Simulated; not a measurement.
**Ca3SiO: from the listed structure to its properties**

The task, for Ca3SiO: find the equilibrium cell, see whether it has a gap, which orbitals make up the states near it and how charge is shared and get the carriers' masses.

Method: DFT PBE, scalar-relativistic, plane waves, PAW.

## 1. The structure to begin with

The structure is orthorhombic, space group Imma (No. 74). The conventional cell has a = 6.650 Å, b = 9.410 Å, c = 6.670 Å, α = 90.00°, β = 90.00°, γ = 90.00°. Around Ca (site symmetry mm2) lie 2 O at 2.36 Å and 3 Si at 3.12 to 3.33 Å. Si (site symmetry mm2) has 12 Ca at 3.12 to 3.55 Å as nearest neighbours. O (site symmetry 2/m) has 6 Ca at 2.36 Å as nearest neighbours.

Structure file:

```xyz
10
Lattice="-3.3252 4.7049 3.3348 3.3252 -4.7049 3.3348 3.3252 4.7049 -3.3348" Properties=species:S:1:pos:R:3 pbc="T T T"
Ca    0.0000    2.3524    3.1085
Ca    3.3252    2.3524    0.2263
Ca   -1.6626    4.8678    1.6674
Ca    1.6626   -0.1629    1.6674
Ca    1.6626    4.5419   -1.6674
Ca    1.6626    4.8678    1.6674
Si    0.0000    7.0573    0.0076
Si    3.3252   -2.3524    3.3272
O     3.3252    0.0000    0.0000
O     0.0000    0.0000    3.3348
```

The structure comes from the Materials Project (structure only).

## 2. Probe: one point at the start

input.yaml reads:

```yaml
crystal:
  lattice:
    - [-3.32517715, 4.70487966, 3.33476985]
    - [3.32517715, -4.70487966, 3.33476985]
    - [3.32517715, 4.70487966, -3.33476985]
  atoms:
    - { symbol: Ca, position: [0.71607169, 0.46607169, 0.25] }
    - { symbol: Ca, position: [0.28392831, 0.53392831, 0.75] }
    - { symbol: Ca, position: [0.76731695, 0.0, 0.26731695] }
    - { symbol: Ca, position: [0.23268305, 0.5, 0.23268305] }
    - { symbol: Ca, position: [0.23268305, 0.0, 0.73268305] }
    - { symbol: Ca, position: [0.76731695, 0.5, 0.76731695] }
    - { symbol: Si, position: [0.75113949, 0.00113949, 0.75] }
    - { symbol: Si, position: [0.24886051, 0.99886051, 0.25] }
    - { symbol: O, position: [0.0, 0.5, 0.5] }
    - { symbol: O, position: [0.5, 0.5, 0.0] }
basis:
  ecutwfc: 420
kpoints:
  mp_grid: { grid: [4, 4, 4] }
hamiltonian:
  xc: pbe
scf:
  occupations: { method: gaussian, width: 0.1 }
output:
  forces: true
  stress: true
  eigenvalues: true
```

Launch:

```sh
> dft run input.yaml --threads 2 --pin off --max-ram 5120MiB --backend cpu --events-out ev --progress --plain --runs-dir out
```

The program printed, shortened:

```text
Warning: RAYON_NUM_THREADS=2 ignored (pool sized by the plan → 2); use --threads N
[...]
Pseudopotentials: kind: paw
Pseudopotential: Ca, paw, valence charge 10, recommended cutoff 420 eV (normal), Ca.paw
Pseudopotential: Si, paw, valence charge 4, recommended cutoff 420 eV (normal), Si.paw
Pseudopotential: O, paw, valence charge 6, recommended cutoff 420 eV (normal), O.paw
Functional definition: PBE
[...]
Crystal: 10 atoms, lattice volume = 208.684 Å³
Basis set: ecut = 420 eV, 4031 PW (Γ), exchange–correlation on 90×90×90 points (8 copies of the dense FFT grid, shifted against one another)
Bands: 50, of which v1, the nominal top of the filled ones, is band 40 counted from 1 (39 counted from 0)
Symmetry: 8 space group operations
[...]
Entropy (-TS):   -0.003658 eV (-0.366 meV/atom)
Fermi energy:    8.493623 eV
[...]
--- Forces (eV/Å), atoms counted from 1 ---
  atom   1  Ca    -0.00000000     0.00000000    -0.02898763
  atom   2  Ca     0.00000000     0.00000000     0.02898763
  atom   3  Ca     0.00000000     0.01508850     0.00000000
  atom   4  Ca    -0.00000000    -0.01508850    -0.00000000
  atom   5  Ca     0.00000000    -0.01508850    -0.00000000
  atom   6  Ca     0.00000000     0.01508850     0.00000000
  atom   7  Si     0.00000000     0.00000000    -0.01123635
  atom   8  Si    -0.00000000     0.00000000     0.01123635
[...]
--- Stress (GPa, compression-positive) ---
        0.458040       0.000000      -0.000000
        0.000000       0.419870      -0.000000
       -0.000000      -0.000000       0.441980
  P = ⅓ Tr σ = 0.4400 GPa (4.400 kbar)
--- Band table (eV; the first three rows and the last of 18) ---
[...]
```

It took 6.3 s on 2 threads of Arm Neoverse V1, shared host; peak memory 0.53 GiB.

The probe gives pressure 0.4 GPa, largest force 0.03 eV/Å, gap on this mesh 0.06 eV. The gap decides the next run's mesh: 8×8×8 points and a smearing of 0.01 eV.

[end of part 1 of 4]
